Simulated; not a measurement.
# GeP5: from a guess to a relaxed structure, part 4 of 4

Where does this trial cell of GeP5 go when cell and atoms are let free?

DFT PBE, scalar-relativistic, plane waves, PAW.

## 5. Variant: ecutwfc 44.1 Ry, mp_grid.grid [15, 15, 12], chi_scale 0.3

File input.yaml:

```yaml
crystal:
  lattice:
    - [4.8972268083, 0.0, 0.0]
    - [-2.4486134041, 4.2411228241, 0.0]
    - [0.0, 0.0, 4.7430564373]
  atoms:
    - { symbol: Ge, position: [0.0, 0.0, 0.0] }
    - { symbol: P, position: [0.3333333333, 0.6666666667, 0.0] }
    - { symbol: P, position: [0.6666666667, 0.3333333333, 0.0] }
    - { symbol: P, position: [0.5, 0.0, 0.5] }
    - { symbol: P, position: [0.5, 0.5, 0.5] }
    - { symbol: P, position: [0.0, 0.5, 0.5] }
basis:
  ecutwfc: "44.1 Ry"
kpoints:
  mp_grid: { grid: [15, 15, 12] }
hamiltonian:
  xc: pbe
scf:
  occupations: { method: gaussian, width: 0.1 }
  initial_density: { chi_scale: 0.3 }
output:
  forces: true
  eigenvalues: true
  stress: true
```

Started as:

```bash
> dft run input.yaml --threads 1 --pin off --max-ram 2560MiB --backend cpu --events-out ev --progress --plain --runs-dir out
```

The program printed, cut to the lines that bear on the results:

```text
Warning: RAYON_NUM_THREADS=1 ignored (pool sized by the plan → 1); use --threads N
[...]
Pseudopotentials: kind: paw
Pseudopotential: Ge, paw, valence charge 14, recommended cutoff 420 eV (normal), Ge.paw
Pseudopotential: P, paw, valence charge 5, recommended cutoff 420 eV (normal), P.paw
Functional definition: PBE
[...]
Crystal: 6 atoms, lattice volume = 98.512 Å³
[...]
  atom   3  P      0.00000000    -0.00000000     0.00000000
  atom   4  P     -0.00000000     0.00000000     0.00000000
  atom   5  P     -0.00000000     0.00000000     0.00000000
  atom   6  P     -0.00000000     0.00000000     0.00000000
[...]
--- Stress (GPa, compression-positive) ---
       -0.476498       0.000000       0.000000
        0.000000      -0.476498       0.000000
        0.000000       0.000000       0.464466
  P = ⅓ Tr σ = -0.1628 GPa (-1.628 kbar)
--- Band table (eV; the first three rows and the last of 189) ---
[... band rows left out ...]
[...]
```

Wall time 1.7 min (1 thread of Intel Xeon at 2.50GHz (Skylake/Cascade Lake), shared host); peak memory 0.82 GiB.

```csv
run,ending,energy change,pressure (GPa),gap (eV),force (eV/Å),cycles,time
step 4,converged,0,0.0,0.00,0.00,-,8 min
variant,converged,+1.5 meV/atom,-0.2,0.00,0.00,9,1.7 min
```

Changing the cutoff, k-point mesh and start moves the energy by +1.5 meV/atom. More than one kind of setting changed, and this run alone doesn't tell their shares apart.

## 6. Summary of results

What follows sums up all 4 parts. Changes of volume or cell count from the first structure of part 1.

| quantity | value |
| --- | --- |
| symmetry at the end (tolerance 0.05 Å) | space group P6/mmm (No. 191) |
| conventional cell | a = 4.897 Å, b = 4.897 Å, c = 4.743 Å, α = 90.00°, β = 90.00°, γ = 120.00° |
| volume | 16.42 Å³/atom |
| energy over the elements, black P | +0.71 eV/atom |
| gap on the mesh | none (metal) |

In words: The space group P6/mmm (No. 191) is kept, and the volume per atom shrinks by 21.0 % from the first guess. The formation energy is positive, so the separate elements lie lower. No finished test with a distortion of lower symmetry is shown, so the end may be a saddle point.
